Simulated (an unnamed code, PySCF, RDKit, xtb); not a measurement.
# LiI: a search for the lowest isomer, part 2 of 2

Task: start from the formula LiI, draw up candidate structures, narrow them down in stages, and characterise the one that lies lowest at 298.15 K.

xtb, the unnamed code and PySCF; isolated molecules. The steps go on from the part before.

### 11 Density, orbitals and dipole (PBE0/def2-TZVPD)

The input, input.yaml:

```yaml
crystal:
  periodic: [false, false, false]
  atoms:
    - {symbol: I, position_ang: [0.000000, 0.000000, -1.191658]}
    - {symbol: Li, position_ang: [0.000000, 0.000000, 1.191658]}
basis:
  gaussian:
    orbitals: def2-TZVPD
hamiltonian:
  xc: pbe0
output: {forces: true, orbitals: {seedname: orbitals}}
```

Started as:

```console
dft run input.yaml --threads 1 --pin off --max-ram 2610MiB --events-out events.jsonl --progress --plain --runs-dir runs
```

Output, shortened:

```text
Warning: RAYON_NUM_THREADS=1 ignored (pool sized by the plan → 1); use --threads N
Functional definition: PBE0
  name "PBE0"
[...]
624 factors; their error is unknown
[...]
mean field -8307.49265713 eV, -305.2947241287 hartree, gradient 9.6e-6 eV, S^2 0.000000; 0 other end points of the search recorded, 0 dependent functions left out
[...]
reference -8307.49269434 eV, -305.2947254962 hartree; 14, 14 occupied and 62, 62 virtual orbitals, 624 factors
Total energy: -8307.49269434 eV, -305.2947254962 hartree
Atom 0 at     0.000000     0.000000    -1.191658 Å, force    -0.000000    -0.000000    -0.038482 eV/Å
Atom 1 at     0.000000     0.000000     1.191658 Å, force     0.000000     0.000000     0.038482 eV/Å
Dipole moment:    -0.000000    -0.000000     1.505861 e Å
```

It took 1.3 s on 1 thread of Arm Neoverse V1, shared host.

### 12 Frequencies after a tight-binding relaxation (GFN2-xTB)

The input, start.xyz:

```xyz
2
c755
I      0.000000     0.000000    -1.191658
Li     0.000000     0.000000     1.191658
```

Started as:

```console
xtb start.xyz --gfn 2 --ohess tight
```

Output, shortened:

```text
* xtb version 6.7.1
[...]
          :  # basis functions                  14          :
[...]
          :  # electrons                         8          :
[...]
          :  Hamiltonian                  GFN2-xTB          :
[...]
          :  net charge                          0          :
          :  unpaired electrons                  0          :
[...]
   *** convergence criteria satisfied after 13 iterations ***
[...]
   *** GEOMETRY OPTIMIZATION CONVERGED AFTER 8 ITERATIONS ***
[...]
   *** convergence criteria satisfied after 3 iterations ***
[...]
         ::                     SUMMARY                     ::
         :::::::::::::::::::::::::::::::::::::::::::::::::::::
         :: total energy              -4.145304559803 Eh    ::
         :: gradient norm              0.000000087967 Eh/a0 ::
         :: HOMO-LUMO gap              3.682398701053 eV    ::
         ::.................................................::
         :: SCC energy                -4.158690583695 Eh    ::
         :: -> isotropic ES            0.041279442729 Eh    ::
         :: -> anisotropic ES          0.002814805174 Eh    ::
         :: -> anisotropic XC         -0.005914224873 Eh    ::
         :: -> dispersion             -0.000407709851 Eh    ::
         :: repulsion energy           0.013386023892 Eh    ::
         :: add. restraining           0.000000000000 Eh    ::
         :: total charge               0.000000000000 e     ::
         :::::::::::::::::::::::::::::::::::::::::::::::::::::
[...]
         4        2.0000           -0.3730526             -10.1513 (HOMO)
         5                         -0.2377270              -6.4689 (LUMO)
[...]
     #   Z          covCN         q      C6AA      α(0)
     1  53          0.751    -0.455   406.377    34.802
     2   3          0.751     0.455    45.382    21.760
[...]
molecular dipole:
                 x           y           z       tot (Debye)
 q only:        0.000       0.000       2.154
   full:        0.000       0.000       3.637       9.244
molecular quadrupole (traceless):
[...]
          | TOTAL ENERGY               -4.145304559803 Eh   |
          | TOTAL ENTHALPY             -4.140545108317 Eh   |
          | TOTAL FREE ENERGY          -4.166906321932 Eh   |
          | GRADIENT NORM               0.000000088755 Eh/α |
[...]
```

### 13 Electronic excitations (TD-B3LYP/def2-SVPD)

An in-house driver calls PySCF's response routines at TD-B3LYP/def2-SVPD; it has no typed input.

Output:

```text
coarse grid: 13112 points
cycle   1  E = -303.8814497836  dE = -2.989e+01  |g| = 2.955e+00  |ddm| = 9.174e+00
cycle   2  E = -300.5588560509  dE =  3.323e+00  |g| = 3.094e+00  |ddm| = 8.477e+00
cycle   3  E = -305.1219241776  dE = -4.563e+00  |g| = 7.661e-01  |ddm| = 4.627e+00
cycle   4  E = -305.3574065444  dE = -2.355e-01  |g| = 3.115e-01  |ddm| = 1.918e+00
cycle   5  E = -305.3907573099  dE = -3.335e-02  |g| = 8.165e-02  |ddm| = 4.547e-01
cycle   6  E = -305.3930980712  dE = -2.341e-03  |g| = 1.347e-02  |ddm| = 1.358e-01
cycle   7  E = -305.3931866638  dE = -8.859e-05  |g| = 1.426e-03  |ddm| = 2.392e-02
cycle   8  E = -305.3931877201  dE = -1.056e-06  |g| = 5.810e-05  |ddm| = 2.899e-03
final grid: 24896 points
cycle   9  E = -305.3931625085  dE = -3.394e-09  |g| = 4.624e-05  |ddm| = 2.402e-04
cycle  10  E = -305.3931625083  dE =  1.675e-10  |g| = 4.985e-05  |ddm| = 1.400e-04
cycle  11  E = -305.3931625092  dE = -8.892e-10  |g| = 1.039e-06  |ddm| = 7.622e-05
converged SCF energy = -305.3931625092

Static polarisability (au): isotropic 53.828, principal 51.203 51.203 59.077

Singlet excitations
state   eV       nm        f      main configurations
  1   3.4535    359.0   0.02292   H->L 0.98
  2   3.4535    359.0   0.02292   H-1->L 0.98
  3   4.2858    289.3   0.04293   H-2->L 0.98
  4   4.9290    251.5   0.00000   H->L+2 0.44, H-1->L+1 0.44
  5   4.9321    251.4   0.00000   H->L+1 0.44, H-1->L+2 0.44
  6   4.9691    249.5   0.00000   H-1->L+1 0.48, H->L+2 0.48
  7   5.4378    228.0   0.22288   H-1->L+2 0.46, H->L+1 0.46
  8   5.6888    217.9   0.01705   H->L+3 0.58, H-2->L+1 0.36

Triplet excitations (Tamm-Dancoff, eV): 3.4302 3.4302 4.1256
```

The roots found:

```csv
excited state,energy (eV),strength
1,3.454,0.0229
2,3.454,0.0229
3,4.286,0.0429
4,4.929,0.0000
5,4.932,0.0000
6,4.969,0.0000
7,5.438,0.2229
8,5.689,0.0170
```

### 14 The cation at the same geometry (PBE0/def2-TZVPD)

The input, input.yaml:

```yaml
crystal:
  periodic: [false, false, false]
  atoms:
    - symbol: I
      position_ang: [0.000000, 0.000000, -1.191658]
    - symbol: Li
      position_ang: [0.000000, 0.000000, 1.191658]
basis:
  gaussian: {orbitals: def2-TZVPD}
total_charge: 1
magnetization: {spin_polarized: true, initial_magnetization: 1}
hamiltonian: {xc: pbe0}
```

Started as:

```console
dft run input.yaml --threads 1 --pin off --max-ram 2610MiB --events-out events.jsonl --progress --plain --runs-dir runs
```

Output:

```text
Warning: RAYON_NUM_THREADS=1 ignored (pool sized by the plan → 1); use --threads N
[... 2 set-up lines as earlier in the session ...]
  parameter a = 0.25
  parameter kappa = 0.804
  parameter beta = 0.06672455060314922
  exchange = (1 - a)*pbe_x(kappa = kappa, mu = beta*pi^2/3) + a*exact_x
  correlation = pbe_c(beta = beta)
624 factors; their error is unknown
mean field evaluation 1: about -8297.4406 eV, gradient 1.5e1 eV
mean field evaluation 2: about -8298.1250 eV, gradient 1.3e1 eV
mean field evaluation 4: about -8298.5605 eV, gradient 2.4e-1 eV
mean field evaluation 8: about -8298.8031 eV, gradient 4.9e-1 eV
mean field evaluation 16: about -8298.2579 eV, gradient 5.0e0 eV
mean field -8298.80356410 eV, -304.9754058496 hartree, gradient 4.7e-5 eV, S^2 0.753388; 1 other end points of the search recorded, 0 dependent functions left out
reference -8298.80358843 eV, -304.9754067435 hartree; 14, 13 occupied and 62, 63 virtual orbitals, 624 factors
Total energy: -8298.80358843 eV, -304.9754067435 hartree
```

Run time: 2.3 s. Hardware: 1 thread of Arm Neoverse V1, shared host.

Difference from the parent: 8.69 eV.

### 15 The anion at the same geometry (PBE0/def2-TZVPD)

The input, input.yaml:

```yaml
basis:
  gaussian:
    orbitals: def2-TZVPD
crystal:
  periodic: [false, false, false]
  atoms:
    - {symbol: I, position_ang: [0.000000, 0.000000, -1.191658]}
    - {symbol: Li, position_ang: [0.000000, 0.000000, 1.191658]}
total_charge: -1
magnetization:
  spin_polarized: true
  initial_magnetization: 1
hamiltonian:
  xc: pbe0
scf:
  lower_state_search: off
```

Started as:

```console
dft run input.yaml --threads 1 --pin off --max-ram 2610MiB --events-out events.jsonl --progress --plain --runs-dir runs
```

Output, shortened:

```text
Warning: RAYON_NUM_THREADS=1 ignored (pool sized by the plan → 1); use --threads N
[... 2 set-up lines as earlier in the session ...]
[...]
624 factors; their error is unknown
[...]
mean field -8308.22037941 eV, -305.3214674292 hartree, gradient 5.5e-6 eV, S^2 0.750198; 0 other end points of the search recorded, 0 dependent functions left out
reference -8308.22041263 eV, -305.3214686500 hartree; 15, 14 occupied and 61, 62 virtual orbitals, 624 factors
Total energy: -8308.22041263 eV, -305.3214686500 hartree
Checks for a lower state left out: stability, starts, cluster_reference, orbital_swaps, neighbouring_geometries, increment
```

Run time: 1.2 s. Hardware: 1 thread of Arm Neoverse V1, shared host.

Parent less the species with the added electron: 0.73 eV.

### 16 The triplet at the same geometry (PBE0/def2-TZVPD)

The input, input.yaml:

```yaml
crystal:
  periodic: [false, false, false]
  atoms:
    - symbol: I
      position_ang: [0.000000, 0.000000, -1.191658]
    - symbol: Li
      position_ang: [0.000000, 0.000000, 1.191658]
basis:
  gaussian: {orbitals: def2-TZVPD}
magnetization: {spin_polarized: true, initial_magnetization: 2}
hamiltonian: {xc: {name: PBE0}}
```

Started as:

```console
dft run input.yaml --threads 1 --pin off --max-ram 2610MiB --events-out events.jsonl --progress --plain --runs-dir runs
```

Output, shortened:

```text
Warning: RAYON_NUM_THREADS=1 ignored (pool sized by the plan → 1); use --threads N
[... 7 set-up lines as earlier in the session ...]
624 factors; their error is unknown
mean field evaluation 1: about -8302.9450 eV, gradient 6.4e0 eV
mean field evaluation 2: about -8303.0726 eV, gradient 5.7e0 eV
mean field evaluation 4: about -8303.1655 eV, gradient 1.8e-1 eV
mean field evaluation 8: about -8303.4091 eV, gradient 2.3e-2 eV
mean field evaluation 16: about -8303.4091 eV, gradient 3.8e-5 eV
mean field -8303.40909909 eV, -305.1446561386 hartree, gradient 9.4e-6 eV, S^2 2.003300; 3 other end points of the search recorded, 0 dependent functions left out
reference -8303.40913195 eV, -305.1446573465 hartree; 15, 13 occupied and 61, 63 virtual orbitals, 624 factors
Total energy: -8303.40913195 eV, -305.1446573465 hartree
```

It took 3.6 s on 1 thread of Arm Neoverse V1, shared host.

It lies 4.08 eV above the singlet.

### 17 Stability of the closed-shell solution (PBE0/def2-SVP)

The input, job.py:

```python
from pyscf import gto, dft

molecule = gto.M(
    atom='''
I    0.000000   0.000000  -1.191658
Li   0.000000   0.000000   1.191658
''',
    ecp={'I': 'def2-svp'},
    verbose=3,
    max_memory=1860,
    spin=0,
    basis='def2-svp',
)

mf = dft.RKS(molecule)
mf.xc = 'pbe0'
mf = mf.density_fit(auxbasis='def2-universal-jkfit')
mf.grids.level = 3
mf.max_cycle = 100
mf.kernel()
if not mf.converged:
    mf = mf.newton().run(mf.mo_coeff, mf.mo_occ)

e_final = mf.e_tot
print(f'total energy: {e_final:.8f} hartree')
mo_i, mo_e, stable_i, stable_e = mf.stability(internal=True, external=True, return_status=True)
print('stable: internal', stable_i, 'external', stable_e)
```

Started as:

```console
OMP_NUM_THREADS=1 python job.py
```

Output:

```text
converged SCF energy = -305.279816340309
total energy: -305.27981634 hartree
<class 'pyscf.df.df_jk.DFRKS'> wavefunction is stable in the internal stability analysis
<class 'pyscf.df.df_jk.DFRKS'> wavefunction is stable in the real -> complex stability analysis
<class 'pyscf.df.df_jk.DFRKS'> wavefunction is stable in the RHF/RKS -> UHF/UKS stability analysis
stable: internal True external True
```

### 18 Summary of results

What follows sums up all 2 parts.

| quantity | value |
| --- | --- |
| lowest structure found | [Li][I], singlet, C∞v |
| funnel | 3 starts, 1 minima at GFN2-xTB, 2 screening runs, 2 relaxed, 1 ranked |
| harmonic wavenumbers, lowest and highest (B3LYP-D3(BJ)/def2-SVP) | 503 and 503 cm⁻¹ |
| rotational constants, same geometry | 0.451 cm⁻¹ |
| dipole moment (PBE0/def2-TZVPD) | 7.23 D |
| HOMO energy (PBE0/def2-TZVPD) | -6.35 eV |
| LUMO energy (PBE0/def2-TZVPD) | -1.56 eV |
| HOMO–LUMO gap (PBE0/def2-TZVPD) | 4.79 eV |
| lowest excitation (TD-B3LYP/def2-SVPD) | 3.45 eV (f = 0.023) |
| lowest triplet excitation, same level, Tamm-Dancoff | 3.43 eV |
| vertical ionisation energy | 8.69 eV |
| vertical electron affinity | 0.73 eV |
| vertical triplet less singlet | +4.08 eV |

What this shows: The search ends on `[Li][I]`. Spin-orbit coupling, which matters for elements this heavy, is left out. Measured dipole moment: 7.4285 D (Liu, Meijer, Perez-Rios, Phys. Chem. Chem. Phys. 22 (2020) 24191); the calculated dipole moment, 7.23 D, differs by -0.20 D. Two atoms have one connectivity; only another electronic state could lie lower.
